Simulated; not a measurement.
# AlBGeH (quartet): correlated methods under varied settings at distance Al1–H4 = 1.264 Å

Aim: run AlBGeH (quartet) at one geometry under a spread of methods and options, and see what each costs and gives.

Computed with an electronic-structure code, Gaussian basis. Level: the settings change from run to run.

20 further runs of the same task are left out: 2 for a mislabelled method, 14 that didn't finish, 4 set aside as unsound or not needed.

## 1. The system

The geometry derives from a PBE0/def2-TZVP stationary point (not a proven minimum). One bond is set to the value named and the two fragments are kept rigid. No spin-orbit coupling is included. The filled d shell of Ge may be among the frozen orbitals whatever the setting's name suggests; the logs give the count.

4 atoms, charge 0, spin multiplicity 4.

Atoms are counted from 1 here; the program's logs count them from 0.

Bond lengths: Al1–Ge2 2.450 Å, Al1–B3 2.202 Å, Al1–H4 1.264 Å, Ge2–B3 2.069 Å. Angles: Ge2–Al1–B3 52.5°, Ge2–Al1–H4 171.3°, B3–Al1–H4 136.2°, Al1–Ge2–B3 57.6°, Al1–B3–Ge2 69.9°.

## 2. CASSCF(3,9)/STO-3G

Input file in.yaml:

```yaml
crystal:
  periodic: [false, false, false]
  atoms:
    - {symbol: Al, position_ang: [0.000000, 0.226904, 1.708766]}
    - {symbol: Ge, position_ang: [0.000000, 0.142250, -0.739570]}
    - {symbol: B, position_ang: [0.000000, -1.565094, 0.429463]}
    - {symbol: H, position_ang: [0.000000, 0.461318, 2.950840]}
basis:
  gaussian: {orbitals: STO-3G}
magnetization: {spin_polarized: false, initial_magnetization: 3}
correlation: {active_space: {window: {electrons: 3, orbitals: 9}}}
output: {forces: true}
```

On the command line:

```sh
dft run in.yaml --threads 1 --pin off --events-out ev --progress --plain --max-ram 2393MiB
```

Standard output:

```text
Functional definition: HF
  name "HF"
  cite "Fock, Z. Phys. 61, 126 (1930) doi:10.1007/BF01340294"
  parent pbe
  exchange = exact_x
  correlation = 0
347 factors; integrals over basis functions are off by at most 9.0e-5 eV
mean field evaluation 1: about -63004.8405 eV, gradient 1.2e1 eV
mean field evaluation 2: about -63004.8577 eV, gradient 1.2e1 eV
mean field evaluation 4: about -63006.3247 eV, gradient 2.5e0 eV
mean field evaluation 8: about -63006.5221 eV, gradient 1.3e-1 eV
mean field evaluation 16: about -63004.5136 eV, gradient 3.9e0 eV
mean field evaluation 32: about -63006.3129 eV, gradient 2.1e0 eV
mean field -63006.52332548 eV, -2315.4470248559 hartree, gradient 1.1e-6 eV, S^2 3.750000; 8 other end points of the search recorded, 0 dependent functions left out
reference -63006.52332548 eV, -2315.4470248559 hartree; 27, 24 occupied and 6, 9 virtual orbitals, 347 factors
state -63006.84270781 eV, -2315.4587619400 hartree
the calculation of the forces begins
Total energy: -63006.84270781 eV, -2315.4587619400 hartree
Atom 0 at     0.000000     0.226904     1.708766 Å, force    -0.000000    -2.383115   -11.771811 eV/Å
Atom 1 at     0.000000     0.142250    -0.739570 Å, force    -0.000000    -1.094612     3.778573 eV/Å
Atom 2 at     0.000000    -1.565094     0.429463 Å, force     0.000000     2.048944    -0.137969 eV/Å
Atom 3 at     0.000000     0.461318     2.950840 Å, force     0.000000     1.428783     8.131207 eV/Å
Dipole moment:    -0.000000     0.219055     0.600055 e Å
```

It took 0.99 s on 1 thread of Intel Xeon 6975P-C, shared host.

From the report: 84 determinants; active occupations 0.99, 0.99, 0.98, 0.02, 0.01, 0.01, 0.00, 0.00, 0.00.

## 3. BCCD on ROHF/STO-3G

Changes to in.yaml since step 2:

```diff
@@ -10,3 +10,3 @@
 magnetization: {spin_polarized: false, initial_magnetization: 3}
-correlation: {active_space: {window: {electrons: 3, orbitals: 9}}}
-output: {forces: true}
+correlation: {method: bccd, electrons: outside_noble_gas}
+scf: {lower_state_search: off}
```

The command is unchanged.

Standard output, shortened:

```text
Functional definition: HF
  name "HF"
  cite "Fock, Z. Phys. 61, 126 (1930) doi:10.1007/BF01340294"
  parent pbe
[...]
347 factors; integrals over basis functions are off by at most 9.0e-5 eV
[...]
mean field -63006.52332548 eV, -2315.4470248559 hartree, gradient 1.1e-6 eV, S^2 3.750000; 0 other end points of the search recorded, 0 dependent functions left out
20 core orbitals not correlated, not the lowest: weight in the atoms' cores, before any rotation towards them, 0.531 or more for the frozen orbitals, at most 0.439 for the correlated occupied ones
reference -63006.52332548 eV, -2315.4470248559 hartree; 7, 4 occupied and 6, 9 virtual orbitals, 347 factors
second order -2.42545231 eV of doubles, -0.06474750 eV of singles
cycle   1  -2.92341333 eV  change   -4.3e-1 eV  update   9.5e-2
[...]
cycle  12  -3.22464432 eV  change    3.0e-6 eV  update   1.0e-5
Total energy: -63009.74796980 eV, -2315.5655283490 hartree
Checks for a lower state left out: stability, starts, cluster_reference, orbital_swaps, neighbouring_geometries, increment
```

Wall time 0.3 s (1 thread of Intel Xeon 6975P-C, shared host).

From the report: correlation -3.2246 eV; largest double amplitude 0.11.

## 4. BCCD on UHF/cc-pVDZ

Changes to in.yaml since step 3:

```diff
@@ -8,5 +8,4 @@
 basis:
-  gaussian: {orbitals: STO-3G}
-magnetization: {spin_polarized: false, initial_magnetization: 3}
+  gaussian: {orbitals: cc-pVDZ}
+magnetization: {spin_polarized: true, initial_magnetization: 3}
 correlation: {method: bccd, electrons: outside_noble_gas}
-scf: {lower_state_search: off}
```

Same command.

Standard output, shortened:

```text
Functional definition: HF
  name "HF"
  cite "Fock, Z. Phys. 61, 126 (1930) doi:10.1007/BF01340294"
  parent pbe
[...]
686 factors; integrals over basis functions are off by at most 1.0e-3 eV
[...]
mean field -63738.36622715 eV, -2342.3417554314 hartree, gradient 5.7e-6 eV, S^2 3.794048; 14 other end points of the search recorded, 0 dependent functions left out
determinant -63738.36622715 eV, -2342.3417554314 hartree, with singles and doubles -63744.22095211 eV, -2342.5569126052 hartree
determinant -63737.47948194 eV, -2342.3091681460 hartree, with singles and doubles -63743.29204688 eV, -2342.5227759678 hartree
determinant -63736.98786501 eV, -2342.2911015572 hartree, with singles and doubles -63742.69371902 eV, -2342.5007878243 hartree
determinant -63736.51169484 eV, -2342.2736026261 hartree, with singles and doubles -63742.18074112 eV, -2342.4819362344 hartree
determinant -63735.85453054 eV, -2342.2494522834 hartree, with singles and doubles -63741.44444355 eV, -2342.4548777976 hartree
determinant -63735.74910535 eV, -2342.2455779791 hartree, with singles and doubles -63741.37522143 eV, -2342.4523339318 hartree
20 core orbitals not correlated: weight in the atoms' cores, before any rotation towards them, 1.000 or more for the frozen orbitals, at most 0.000 for the correlated occupied ones
reference -63738.36622715 eV, -2342.3417554314 hartree; 7, 4 occupied and 37, 40 virtual orbitals, 686 factors
second order -4.85304216 eV of doubles, -0.00000000 eV of singles
cycle   1  -5.84167408 eV  change    1.3e-2 eV  update   1.4e-2
[...]
cycle  11  -5.84044109 eV  change    1.5e-7 eV  update   9.6e-6
Total energy: -63744.20666824 eV, -2342.5563876825 hartree
```

Run time: 13 s. Hardware: 1 thread of Intel Xeon 6975P-C, shared host.

From the report: ⟨S²⟩ of the determinant 3.794 (pure quartet: 3.75); correlation -5.8404 eV; largest double amplitude 0.06.

## 5. CCSD/def2-mTZVP

Changes to in.yaml since step 4:

```diff
@@ -8,4 +8,6 @@
 basis:
-  gaussian: {orbitals: cc-pVDZ}
+  gaussian: {orbitals: def2-mTZVP}
 magnetization: {spin_polarized: true, initial_magnetization: 3}
-correlation: {method: bccd, electrons: outside_noble_gas}
+hamiltonian: {xc: {name: r2SCAN}}
+correlation: {method: ccsd, electrons: outside_noble_gas}
+output: {forces: true}
```

Same command.

Standard output, shortened:

```text
Functional definition: r2SCAN
  name "r2SCAN"
  cite "Furness, Kaplan, Ning, Perdew & Sun, J. Phys. Chem. Lett. 11, 8208 (2020) doi:10.1021/acs.jpclett.0c02405"
  cite "Furness, Kaplan, Ning, Perdew & Sun, J. Phys. Chem. Lett. 11, 9248 (2020) doi:10.1021/acs.jpclett.0c03077"
  parent r2scan
[...]
740 factors; integrals over basis functions are off by at most 7.1e-4 eV
[...]
mean field -63800.71821906 eV, -2344.6331488704 hartree, gradient 7.4e-6 eV, S^2 3.765821; 9 other end points of the search recorded, 0 dependent functions left out
20 core orbitals not correlated: weight in the atoms' cores, before any rotation towards them, 0.999 or more for the frozen orbitals, at most 0.000 for the correlated occupied ones
reference -63738.37476154 eV, -2342.3420690645 hartree; 7, 4 occupied and 53, 56 virtual orbitals, 740 factors
second order -4.98640572 eV of doubles, -0.26508798 eV of singles
cycle   1  -5.50520351 eV  change   -2.6e-1 eV  update   8.0e-2
[...]
cycle  18  -5.78007780 eV  change   -6.9e-9 eV  update   1.7e-7
[...]
Total energy: -63744.15483934 eV, -2342.5544830057 hartree
Atom 0 at     0.000000     0.226904     1.708766 Å, force     0.000000    -1.582081    -8.368835 eV/Å
Atom 1 at     0.000000     0.142250    -0.739570 Å, force     0.000000     0.131382    -0.291286 eV/Å
Atom 2 at     0.000000    -1.565094     0.429463 Å, force     0.000000    -0.158470     0.086330 eV/Å
Atom 3 at     0.000000     0.461318     2.950840 Å, force    -0.000000     1.609170     8.573792 eV/Å
Dipole moment:     0.000000     0.326562     0.279151 e Å
```

Run time: 25 s. Hardware: 1 thread of Intel Xeon 6975P-C, shared host; peak memory 0.37 GiB.

From the report: ⟨S²⟩ of the determinant 3.766 (pure quartet: 3.75); correlation -5.7801 eV; T1 0.018; largest double amplitude 0.06. The orbitals are Kohn-Sham ones, so correlation energy and T1 don't compare with those on Hartree-Fock orbitals.

## 6. All runs side by side

Where basis and cores are those of an earlier UCCSDT(Q)/cc-pVDZ run (-63744.6082 eV), and the state is the same kind, the miss against it is given.

```tsv
level	correlated	functions	energy (eV)	from UCCSDT(Q) (meV)	time
CASSCF(3,9)/STO-3G		33	-63006.8427		0.99 s
BCCD on ROHF/STO-3G	outside noble gas	33	-63009.7480		0.3 s
BCCD on UHF/cc-pVDZ	outside noble gas	64	-63744.2067	401.5	13 s
CCSD/def2-mTZVP (on r2SCAN orbitals)	outside noble gas	80	-63744.1548		25 s
```

## 7. Results

| quantity | value |
| --- | --- |
| runs | 4 |
| quickest | BCCD on ROHF/STO-3G, 0.3 s |
| slowest | CCSD/def2-mTZVP (on r2SCAN orbitals), 25 s |

**Reading.** Total energies in different bases, with other cores or another treatment of relativity can't be set against each other. CCSD/def2-mTZVP (on r2SCAN orbitals) took 83 times as long as BCCD on ROHF/STO-3G; the jobs differ in more than the method.
